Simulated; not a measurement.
# AlGaHO (quartet): PBE, r2SCAN, PBE0, B3LYP, wB97X-V over vertical spin and charge gaps and displaced geometries, cc-pVDZ, part 2 of 3

Gaussian basis; cc-pVDZ, all electrons in the functionals.

## 15. r2SCAN, displaced geometry v2

in.yaml reads:

```yaml
crystal:
  periodic: [false, false, false]
  atoms:
    - {symbol: Al, position_ang: [0.064568, 0.023749, -2.830059]}
    - {symbol: Ga, position_ang: [-0.100306, 0.032123, -0.522165]}
    - {symbol: O, position_ang: [-0.023685, -0.000301, 1.193055]}
    - {symbol: H, position_ang: [0.059423, -0.055571, 2.159169]}
basis:
  gaussian: {orbitals: cc-pVDZ}
magnetization: {spin_polarized: true, initial_magnetization: 3}
hamiltonian: {xc: {name: r2SCAN}}
```

On the command line:

```
$ dft run in.yaml --threads 1 --pin off --events-out ev --progress --plain --max-ram 2393MiB
```

The program printed, shortened:

```text
Functional definition: r2SCAN
  name "r2SCAN"
  cite "Furness, Kaplan, Ning, Perdew & Sun, J. Phys. Chem. Lett. 11, 8208 (2020) doi:10.1021/acs.jpclett.0c02405"
  cite "Furness, Kaplan, Ning, Perdew & Sun, J. Phys. Chem. Lett. 11, 9248 (2020) doi:10.1021/acs.jpclett.0c03077"
  parent r2scan
[...]
824 factors; their error is unknown
[...]
mean field -61033.28683360 eV, -2242.9319212873 hartree, gradient 1.8e-5 eV, S^2 3.754112; 0 other end points of the search recorded, 0 dependent functions left out
reference -61033.28684822 eV, -2242.9319218246 hartree; 28, 25 occupied and 36, 39 virtual orbitals, 824 factors
Total energy: -61033.28684822 eV, -2242.9319218246 hartree
```

Wall time 13 s (1 thread of Intel Xeon at 2.50GHz, shared host).

From the report: ⟨S²⟩ of the determinant 3.754 (pure quartet: 3.75).

From charge 0, quartet: +1.6 kJ/mol.

## 16. PBE0, charge 0, quartet

in.yaml reads:

```yaml
crystal:
  periodic: [false, false, false]
  atoms:
    - {symbol: Al, position_ang: [0.000000, 0.000000, -2.820900]}
    - {symbol: Ga, position_ang: [0.000000, 0.000000, -0.524600]}
    - {symbol: O, position_ang: [0.000000, 0.000000, 1.198800]}
    - {symbol: H, position_ang: [0.000000, 0.000000, 2.146700]}
basis:
  gaussian: {orbitals: cc-pVDZ}
magnetization: {spin_polarized: true, initial_magnetization: 3}
hamiltonian: {xc: {name: PBE0}}
output: {forces: true, orbitals: {seedname: orbitals}}
```

Launched as before.

The program printed:

```text
Functional definition: PBE0
  name "PBE0"
  cite "Adamo & Barone, J. Chem. Phys. 110, 6158 (1999) doi:10.1063/1.478522"
  cite "Perdew, Burke & Ernzerhof, Phys. Rev. Lett. 77, 3865 (1996) doi:10.1103/PhysRevLett.77.3865"
  parent pbe
  parameter a = 0.25
  parameter kappa = 0.804
  parameter beta = 0.06672455060314922
  exchange = (1 - a)*pbe_x(kappa = kappa, mu = beta*pi^2/3) + a*exact_x
  correlation = pbe_c(beta = beta)
677 factors; integrals over basis functions are off by at most 1.4e-3 eV
mean field evaluation 1: about -61017.8637 eV, gradient 3.7e1 eV
mean field evaluation 2: about -60938.9877 eV, gradient 1.2e2 eV
mean field evaluation 4: about -61022.6169 eV, gradient 6.3e0 eV
mean field evaluation 8: about -61023.1148 eV, gradient 4.3e-1 eV
mean field evaluation 16: about -61023.1181 eV, gradient 6.3e-4 eV
mean field -61023.11805231 eV, -2242.5582254675 hartree, gradient 1.7e-5 eV, S^2 3.752013; 0 other end points of the search recorded, 0 dependent functions left out
the calculation of the forces begins
reference -61023.11807843 eV, -2242.5582264271 hartree; 28, 25 occupied and 36, 39 virtual orbitals, 677 factors
Total energy: -61023.11807843 eV, -2242.5582264271 hartree
Atom 0 at     0.000000     0.000000    -2.820900 Å, force    -0.000000     0.000000    -0.125292 eV/Å
Atom 1 at     0.000000     0.000000    -0.524600 Å, force     0.000000    -0.000000    -0.217928 eV/Å
Atom 2 at     0.000000     0.000000     1.198800 Å, force    -0.000000     0.000000     0.132827 eV/Å
Atom 3 at     0.000000     0.000000     2.146700 Å, force    -0.000000     0.000000     0.210393 eV/Å
Dipole moment:    -0.000000     0.000000     0.273159 e Å
```

Run time: 9 s. Hardware: 1 thread of Intel Xeon at 2.50GHz, shared host.

From the report: ⟨S²⟩ of the determinant 3.752 (pure quartet: 3.75).

## 17. PBE0, charge 0, doublet

Changes to in.yaml since step 16:

```diff
@@ -9,3 +9,3 @@
   gaussian: {orbitals: cc-pVDZ}
-magnetization: {spin_polarized: true, initial_magnetization: 3}
+magnetization: {spin_polarized: true, initial_magnetization: 1}
 hamiltonian: {xc: {name: PBE0}}
```

Same command.

The program printed:

```text
Functional definition: PBE0
  name "PBE0"
  cite "Adamo & Barone, J. Chem. Phys. 110, 6158 (1999) doi:10.1063/1.478522"
  cite "Perdew, Burke & Ernzerhof, Phys. Rev. Lett. 77, 3865 (1996) doi:10.1103/PhysRevLett.77.3865"
  parent pbe
  parameter a = 0.25
  parameter kappa = 0.804
  parameter beta = 0.06672455060314922
  exchange = (1 - a)*pbe_x(kappa = kappa, mu = beta*pi^2/3) + a*exact_x
  correlation = pbe_c(beta = beta)
677 factors; integrals over basis functions are off by at most 1.4e-3 eV
mean field evaluation 1: about -61018.8325 eV, gradient 3.7e1 eV
mean field evaluation 2: about -60940.3728 eV, gradient 1.2e2 eV
mean field evaluation 4: about -61023.8332 eV, gradient 3.6e0 eV
mean field evaluation 8: about -61024.0144 eV, gradient 3.1e-1 eV
mean field evaluation 16: about -61024.0151 eV, gradient 3.6e-4 eV
mean field evaluation 32: about -61024.0151 eV, gradient 5.6e-6 eV
mean field -61024.01508046 eV, -2242.5911906440 hartree, gradient 8.8e-6 eV, S^2 0.755711; 2 other end points of the search recorded, 0 dependent functions left out
the calculation of the forces begins
reference -61024.01510575 eV, -2242.5911915734 hartree; 27, 26 occupied and 37, 38 virtual orbitals, 677 factors
Total energy: -61024.01510575 eV, -2242.5911915734 hartree
Atom 0 at     0.000000     0.000000    -2.820900 Å, force    -0.000000     0.000000    -2.782510 eV/Å
Atom 1 at     0.000000     0.000000    -0.524600 Å, force     0.000000    -0.000000     1.747745 eV/Å
Atom 2 at     0.000000     0.000000     1.198800 Å, force    -0.000000    -0.000000     0.630280 eV/Å
Atom 3 at     0.000000     0.000000     2.146700 Å, force    -0.000000     0.000000     0.404484 eV/Å
Dipole moment:    -0.000000    -0.000000     0.506783 e Å
```

It took 16 s on 1 thread of Intel Xeon at 2.50GHz, shared host.

From the report: ⟨S²⟩ of the determinant 0.756 (pure doublet: 0.75).

From charge 0, quartet: -86.5 kJ/mol.

## 18. PBE0, charge 0, sextet

Changes to in.yaml since step 17:

```diff
@@ -9,4 +9,4 @@
   gaussian: {orbitals: cc-pVDZ}
-magnetization: {spin_polarized: true, initial_magnetization: 1}
+magnetization: {spin_polarized: true, initial_magnetization: 5}
 hamiltonian: {xc: {name: PBE0}}
-output: {forces: true, orbitals: {seedname: orbitals}}
+output: {orbitals: {seedname: orbitals}}
```

Launched as before.

The program printed, shortened:

```text
Functional definition: PBE0
  name "PBE0"
  cite "Adamo & Barone, J. Chem. Phys. 110, 6158 (1999) doi:10.1063/1.478522"
  cite "Perdew, Burke & Ernzerhof, Phys. Rev. Lett. 77, 3865 (1996) doi:10.1103/PhysRevLett.77.3865"
  parent pbe
[...]
677 factors; integrals over basis functions are off by at most 1.4e-3 eV
[...]
mean field -61016.45387437 eV, -2242.3133214451 hartree, gradient 2.7e-5 eV, S^2 8.752585; 7 other end points of the search recorded, 0 dependent functions left out
reference -61016.45390181 eV, -2242.3133224535 hartree; 29, 24 occupied and 35, 40 virtual orbitals, 677 factors
Total energy: -61016.45390181 eV, -2242.3133224535 hartree
```

It took 20 s on 1 thread of Intel Xeon at 2.50GHz, shared host.

From the report: ⟨S²⟩ of the determinant 8.753 (pure sextet: 8.75).

From charge 0, quartet: +643.0 kJ/mol.

## 19. PBE0, charge 1, triplet

Changes to in.yaml since step 18:

```diff
@@ -9,4 +9,5 @@
   gaussian: {orbitals: cc-pVDZ}
-magnetization: {spin_polarized: true, initial_magnetization: 5}
+total_charge: 1
+magnetization: {spin_polarized: true, initial_magnetization: 2}
 hamiltonian: {xc: {name: PBE0}}
-output: {orbitals: {seedname: orbitals}}
+output: {forces: true, orbitals: {seedname: orbitals}}
```

Same command.

The program printed:

```text
Functional definition: PBE0
  name "PBE0"
  cite "Adamo & Barone, J. Chem. Phys. 110, 6158 (1999) doi:10.1063/1.478522"
  cite "Perdew, Burke & Ernzerhof, Phys. Rev. Lett. 77, 3865 (1996) doi:10.1103/PhysRevLett.77.3865"
  parent pbe
  parameter a = 0.25
  parameter kappa = 0.804
  parameter beta = 0.06672455060314922
  exchange = (1 - a)*pbe_x(kappa = kappa, mu = beta*pi^2/3) + a*exact_x
  correlation = pbe_c(beta = beta)
677 factors; integrals over basis functions are off by at most 1.4e-3 eV
mean field evaluation 1: about -60996.2753 eV, gradient 6.8e1 eV
mean field evaluation 2: about -60719.2742 eV, gradient 1.5e2 eV
mean field evaluation 4: about -61001.3242 eV, gradient 3.7e1 eV
mean field evaluation 8: about -61016.2915 eV, gradient 1.1e0 eV
mean field evaluation 16: about -61016.3491 eV, gradient 1.4e-3 eV
mean field evaluation 32: about -61016.3491 eV, gradient 3.3e-5 eV
mean field -61016.34910618 eV, -2242.3094712854 hartree, gradient 3.3e-5 eV, S^2 2.003023; 1 other end points of the search recorded, 0 dependent functions left out
the calculation of the forces begins
reference -61016.34913507 eV, -2242.3094723471 hartree; 27, 25 occupied and 37, 39 virtual orbitals, 677 factors
Total energy: -61016.34913507 eV, -2242.3094723471 hartree
Atom 0 at     0.000000     0.000000    -2.820900 Å, force    -0.000000     0.000000    -1.435262 eV/Å
Atom 1 at     0.000000     0.000000    -0.524600 Å, force     0.000000    -0.000000     2.504433 eV/Å
Atom 2 at     0.000000     0.000000     1.198800 Å, force    -0.000000     0.000000    -1.707609 eV/Å
Atom 3 at     0.000000     0.000000     2.146700 Å, force    -0.000000     0.000000     0.638437 eV/Å
Dipole moment:    -0.000000     0.000000    -0.775215 e Å
```

Wall time 12 s (1 thread of Intel Xeon at 2.50GHz, shared host).

From the report: ⟨S²⟩ of the determinant 2.003 (pure triplet: 2.00).

From charge 0, quartet: +653.1 kJ/mol.

## 20. PBE0, charge 1, quintet

Changes to in.yaml since step 19:

```diff
@@ -10,3 +10,3 @@
 total_charge: 1
-magnetization: {spin_polarized: true, initial_magnetization: 2}
+magnetization: {spin_polarized: true, initial_magnetization: 4}
 hamiltonian: {xc: {name: PBE0}}
```

The command is unchanged.

The program printed:

```text
Functional definition: PBE0
  name "PBE0"
  cite "Adamo & Barone, J. Chem. Phys. 110, 6158 (1999) doi:10.1063/1.478522"
  cite "Perdew, Burke & Ernzerhof, Phys. Rev. Lett. 77, 3865 (1996) doi:10.1103/PhysRevLett.77.3865"
  parent pbe
  parameter a = 0.25
  parameter kappa = 0.804
  parameter beta = 0.06672455060314922
  exchange = (1 - a)*pbe_x(kappa = kappa, mu = beta*pi^2/3) + a*exact_x
  correlation = pbe_c(beta = beta)
677 factors; integrals over basis functions are off by at most 1.4e-3 eV
mean field evaluation 1: about -60990.1560 eV, gradient 6.8e1 eV
mean field evaluation 2: about -60719.7842 eV, gradient 1.5e2 eV
mean field evaluation 4: about -61001.2435 eV, gradient 3.5e1 eV
mean field evaluation 8: about -61011.7707 eV, gradient 9.2e-1 eV
mean field evaluation 16: about -61011.8336 eV, gradient 1.6e-3 eV
mean field evaluation 32: about -61010.5399 eV, gradient 4.5e0 eV
mean field evaluation 64: about -61011.8093 eV, gradient 9.7e-1 eV
mean field -61011.83364487 eV, -2242.1435311426 hartree, gradient 3.7e-6 eV, S^2 6.007442; 5 other end points of the search recorded, 0 dependent functions left out
the calculation of the forces begins
reference -61011.83367326 eV, -2242.1435321861 hartree; 28, 24 occupied and 36, 40 virtual orbitals, 677 factors
Total energy: -61011.83367326 eV, -2242.1435321861 hartree
Atom 0 at     0.000000     0.000000    -2.820900 Å, force    -0.000000     0.000000     0.068025 eV/Å
Atom 1 at     0.000000     0.000000    -0.524600 Å, force     0.000000    -0.000000    -6.684274 eV/Å
Atom 2 at     0.000000     0.000000     1.198800 Å, force    -0.000000    -0.000000     4.476186 eV/Å
Atom 3 at     0.000000     0.000000     2.146700 Å, force    -0.000000     0.000000     2.140063 eV/Å
Dipole moment:    -0.000000     0.000000     0.542574 e Å
```

Wall time 25 s (1 thread of Intel Xeon at 2.50GHz, shared host).

From the report: ⟨S²⟩ of the determinant 6.007 (pure quintet: 6.00).

From charge 0, quartet: +1088.8 kJ/mol.

## 21. PBE0, displaced geometry v1

in.yaml reads:

```yaml
crystal:
  periodic: [false, false, false]
  atoms:
    - {symbol: Al, position_ang: [0.002337, -0.001845, -2.798679]}
    - {symbol: Ga, position_ang: [0.001504, -0.017987, -0.513532]}
    - {symbol: O, position_ang: [0.049468, 0.041323, 1.167255]}
    - {symbol: H, position_ang: [-0.053309, -0.021491, 2.144957]}
basis:
  gaussian: {orbitals: cc-pVDZ}
magnetization: {spin_polarized: true, initial_magnetization: 3}
hamiltonian: {xc: {name: PBE0}}
output: {forces: true, orbitals: {seedname: orbitals}}
```

Same command.

The program printed:

```text
Functional definition: PBE0
  name "PBE0"
  cite "Adamo & Barone, J. Chem. Phys. 110, 6158 (1999) doi:10.1063/1.478522"
  cite "Perdew, Burke & Ernzerhof, Phys. Rev. Lett. 77, 3865 (1996) doi:10.1103/PhysRevLett.77.3865"
  parent pbe
  parameter a = 0.25
  parameter kappa = 0.804
  parameter beta = 0.06672455060314922
  exchange = (1 - a)*pbe_x(kappa = kappa, mu = beta*pi^2/3) + a*exact_x
  correlation = pbe_c(beta = beta)
679 factors; integrals over basis functions are off by at most 1.3e-3 eV
mean field evaluation 1: about -61017.9717 eV, gradient 3.6e1 eV
mean field evaluation 2: about -60951.1198 eV, gradient 1.1e2 eV
mean field evaluation 4: about -61022.6139 eV, gradient 5.9e0 eV
mean field evaluation 8: about -61023.0529 eV, gradient 3.9e-1 eV
mean field evaluation 16: about -61023.0556 eV, gradient 5.7e-4 eV
mean field -61023.05561112 eV, -2242.5559307960 hartree, gradient 5.5e-5 eV, S^2 3.751933; 0 other end points of the search recorded, 0 dependent functions left out
the calculation of the forces begins
reference -61023.05563720 eV, -2242.5559317545 hartree; 28, 25 occupied and 36, 39 virtual orbitals, 679 factors
Total energy: -61023.05563720 eV, -2242.5559317545 hartree
Atom 0 at     0.002337    -0.001845    -2.798679 Å, force    -0.003783    -0.011720    -0.261779 eV/Å
Atom 1 at     0.001504    -0.017987    -0.513532 Å, force    -0.119771    -0.094263    -1.603328 eV/Å
Atom 2 at     0.049468     0.041323     1.167255 Å, force     0.073018     0.096437     3.582241 eV/Å
Atom 3 at    -0.053309    -0.021491     2.144957 Å, force     0.050536     0.009546    -1.717133 eV/Å
Dipole moment:    -0.046529    -0.033015     0.353330 e Å
```

Wall time 10 s (1 thread of Intel Xeon at 2.50GHz, shared host).

From the report: ⟨S²⟩ of the determinant 3.752 (pure quartet: 3.75).

From charge 0, quartet: +6.0 kJ/mol.

## 22. PBE0, displaced geometry v2

in.yaml reads:

```yaml
crystal:
  periodic: [false, false, false]
  atoms:
    - {symbol: Al, position_ang: [0.064568, 0.023749, -2.830059]}
    - {symbol: Ga, position_ang: [-0.100306, 0.032123, -0.522165]}
    - {symbol: O, position_ang: [-0.023685, -0.000301, 1.193055]}
    - {symbol: H, position_ang: [0.059423, -0.055571, 2.159169]}
basis:
  gaussian: {orbitals: cc-pVDZ}
magnetization: {spin_polarized: true, initial_magnetization: 3}
hamiltonian: {xc: {name: PBE0}}
output: {orbitals: {seedname: orbitals}}
```

Launched as before.

The program printed, shortened:

```text
Functional definition: PBE0
  name "PBE0"
  cite "Adamo & Barone, J. Chem. Phys. 110, 6158 (1999) doi:10.1063/1.478522"
  cite "Perdew, Burke & Ernzerhof, Phys. Rev. Lett. 77, 3865 (1996) doi:10.1103/PhysRevLett.77.3865"
  parent pbe
[...]
677 factors; integrals over basis functions are off by at most 1.4e-3 eV
[...]
mean field -61023.09848191 eV, -2242.5575062684 hartree, gradient 1.4e-5 eV, S^2 3.752124; 0 other end points of the search recorded, 0 dependent functions left out
reference -61023.09850783 eV, -2242.5575072210 hartree; 28, 25 occupied and 36, 39 virtual orbitals, 677 factors
Total energy: -61023.09850783 eV, -2242.5575072210 hartree
```

Run time: 8.1 s. Hardware: 1 thread of Intel Xeon at 2.50GHz, shared host.

From the report: ⟨S²⟩ of the determinant 3.752 (pure quartet: 3.75).

From charge 0, quartet: +1.9 kJ/mol.

## 23. B3LYP, charge 0, quartet

in.yaml reads:

```yaml
crystal:
  periodic: [false, false, false]
  atoms:
    - {symbol: Al, position_ang: [0.000000, 0.000000, -2.820900]}
    - {symbol: Ga, position_ang: [0.000000, 0.000000, -0.524600]}
    - {symbol: O, position_ang: [0.000000, 0.000000, 1.198800]}
    - {symbol: H, position_ang: [0.000000, 0.000000, 2.146700]}
basis:
  gaussian: {orbitals: cc-pVDZ}
magnetization: {spin_polarized: true, initial_magnetization: 3}
hamiltonian: {xc: {name: B3LYP}}
```

Launched as before.

The program printed, shortened:

```text
Functional definition: B3LYP
  name "B3LYP"
  cite "Stephens, Devlin, Chabalowski & Frisch, J. Phys. Chem. 98, 11623 (1994) doi:10.1021/j100096a001"
  cite "Becke, Phys. Rev. A 38, 3098 (1988) doi:10.1103/PhysRevA.38.3098"
  cite "Lee, Yang & Parr, Phys. Rev. B 37, 785 (1988) doi:10.1103/PhysRevB.37.785"
  cite "Vosko, Wilk & Nusair, Can. J. Phys. 58, 1200 (1980) doi:10.1139/p80-159"
[...]
677 factors; integrals over basis functions are off by at most 1.4e-3 eV
[...]
mean field -61036.84411677 eV, -2243.0626490324 hartree, gradient 5.4e-5 eV, S^2 3.751191; 0 other end points of the search recorded, 0 dependent functions left out
reference -61036.84431400 eV, -2243.0626562805 hartree; 28, 25 occupied and 36, 39 virtual orbitals, 677 factors
Total energy: -61036.84431400 eV, -2243.0626562805 hartree
```

Wall time 7 s (1 thread of Intel Xeon at 2.50GHz, shared host).

From the report: ⟨S²⟩ of the determinant 3.751 (pure quartet: 3.75).

## 24. B3LYP, charge 0, doublet

Changes to in.yaml since step 23:

```diff
@@ -9,3 +9,3 @@
   gaussian: {orbitals: cc-pVDZ}
-magnetization: {spin_polarized: true, initial_magnetization: 3}
+magnetization: {spin_polarized: true, initial_magnetization: 1}
 hamiltonian: {xc: {name: B3LYP}}
```

Launched as before.

The program printed, shortened:

```text
Functional definition: B3LYP
  name "B3LYP"
  cite "Stephens, Devlin, Chabalowski & Frisch, J. Phys. Chem. 98, 11623 (1994) doi:10.1021/j100096a001"
  cite "Becke, Phys. Rev. A 38, 3098 (1988) doi:10.1103/PhysRevA.38.3098"
  cite "Lee, Yang & Parr, Phys. Rev. B 37, 785 (1988) doi:10.1103/PhysRevB.37.785"
  cite "Vosko, Wilk & Nusair, Can. J. Phys. 58, 1200 (1980) doi:10.1139/p80-159"
[...]
677 factors; integrals over basis functions are off by at most 1.4e-3 eV
[...]
mean field -61038.07868264 eV, -2243.1080184912 hartree, gradient 1.6e-5 eV, S^2 0.753361; 2 other end points of the search recorded, 0 dependent functions left out
reference -61038.07888506 eV, -2243.1080259302 hartree; 27, 26 occupied and 37, 38 virtual orbitals, 677 factors
Total energy: -61038.07888506 eV, -2243.1080259302 hartree
```

Run time: 11 s. Hardware: 1 thread of Intel Xeon at 2.50GHz, shared host.

From the report: ⟨S²⟩ of the determinant 0.753 (pure doublet: 0.75).

From charge 0, quartet: -119.1 kJ/mol.

## 25. B3LYP, charge 0, sextet

Changes to in.yaml since step 24:

```diff
@@ -9,3 +9,3 @@
   gaussian: {orbitals: cc-pVDZ}
-magnetization: {spin_polarized: true, initial_magnetization: 1}
+magnetization: {spin_polarized: true, initial_magnetization: 5}
 hamiltonian: {xc: {name: B3LYP}}
```

Launched as before.

The program printed, shortened:

```text
Functional definition: B3LYP
  name "B3LYP"
  cite "Stephens, Devlin, Chabalowski & Frisch, J. Phys. Chem. 98, 11623 (1994) doi:10.1021/j100096a001"
  cite "Becke, Phys. Rev. A 38, 3098 (1988) doi:10.1103/PhysRevA.38.3098"
  cite "Lee, Yang & Parr, Phys. Rev. B 37, 785 (1988) doi:10.1103/PhysRevB.37.785"
  cite "Vosko, Wilk & Nusair, Can. J. Phys. 58, 1200 (1980) doi:10.1139/p80-159"
[...]
677 factors; integrals over basis functions are off by at most 1.4e-3 eV
[...]
mean field -61030.09213803 eV, -2242.8145183903 hartree, gradient 1.2e-5 eV, S^2 8.751958; 16 other end points of the search recorded, 0 dependent functions left out
reference -61030.09234362 eV, -2242.8145259455 hartree; 29, 24 occupied and 35, 40 virtual orbitals, 677 factors
Total energy: -61030.09234362 eV, -2242.8145259455 hartree
```

It took 42 s on 1 thread of Intel Xeon at 2.50GHz, shared host.

From the report: ⟨S²⟩ of the determinant 8.752 (pure sextet: 8.75).

From charge 0, quartet: +651.5 kJ/mol.

## 26. B3LYP, charge 1, triplet

Changes to in.yaml since step 25:

```diff
@@ -9,3 +9,4 @@
   gaussian: {orbitals: cc-pVDZ}
-magnetization: {spin_polarized: true, initial_magnetization: 5}
+total_charge: 1
+magnetization: {spin_polarized: true, initial_magnetization: 2}
 hamiltonian: {xc: {name: B3LYP}}
```

Same command.

The program printed, shortened:

```text
Functional definition: B3LYP
  name "B3LYP"
  cite "Stephens, Devlin, Chabalowski & Frisch, J. Phys. Chem. 98, 11623 (1994) doi:10.1021/j100096a001"
  cite "Becke, Phys. Rev. A 38, 3098 (1988) doi:10.1103/PhysRevA.38.3098"
  cite "Lee, Yang & Parr, Phys. Rev. B 37, 785 (1988) doi:10.1103/PhysRevB.37.785"
  cite "Vosko, Wilk & Nusair, Can. J. Phys. 58, 1200 (1980) doi:10.1139/p80-159"
[...]
677 factors; integrals over basis functions are off by at most 1.4e-3 eV
[...]
mean field -61030.22991743 eV, -2242.8195816900 hartree, gradient 1.1e-5 eV, S^2 2.002178; 1 other end points of the search recorded, 0 dependent functions left out
reference -61030.23012523 eV, -2242.8195893263 hartree; 27, 25 occupied and 37, 39 virtual orbitals, 677 factors
Total energy: -61030.23012523 eV, -2242.8195893263 hartree
```

Wall time 11 s (1 thread of Intel Xeon at 2.50GHz, shared host).

From the report: ⟨S²⟩ of the determinant 2.002 (pure triplet: 2.00).

From charge 0, quartet: +638.2 kJ/mol.

## 27. B3LYP, charge 1, quintet

Changes to in.yaml since step 26:

```diff
@@ -10,3 +10,3 @@
 total_charge: 1
-magnetization: {spin_polarized: true, initial_magnetization: 2}
+magnetization: {spin_polarized: true, initial_magnetization: 4}
 hamiltonian: {xc: {name: B3LYP}}
```

Launched as before.

The program printed, shortened:

```text
Functional definition: B3LYP
  name "B3LYP"
  cite "Stephens, Devlin, Chabalowski & Frisch, J. Phys. Chem. 98, 11623 (1994) doi:10.1021/j100096a001"
  cite "Becke, Phys. Rev. A 38, 3098 (1988) doi:10.1103/PhysRevA.38.3098"
  cite "Lee, Yang & Parr, Phys. Rev. B 37, 785 (1988) doi:10.1103/PhysRevB.37.785"
  cite "Vosko, Wilk & Nusair, Can. J. Phys. 58, 1200 (1980) doi:10.1139/p80-159"
[...]
677 factors; integrals over basis functions are off by at most 1.4e-3 eV
[...]
mean field -61025.52654128 eV, -2242.6467358045 hartree, gradient 1.6e-5 eV, S^2 6.004403; 8 other end points of the search recorded, 0 dependent functions left out
reference -61025.52674182 eV, -2242.6467431743 hartree; 28, 24 occupied and 36, 40 virtual orbitals, 677 factors
Total energy: -61025.52674182 eV, -2242.6467431743 hartree
```

Run time: 28 s. Hardware: 1 thread of Intel Xeon at 2.50GHz, shared host.

From the report: ⟨S²⟩ of the determinant 6.004 (pure quintet: 6.00).

From charge 0, quartet: +1092.0 kJ/mol.

(Continued in part 3 of 3.)
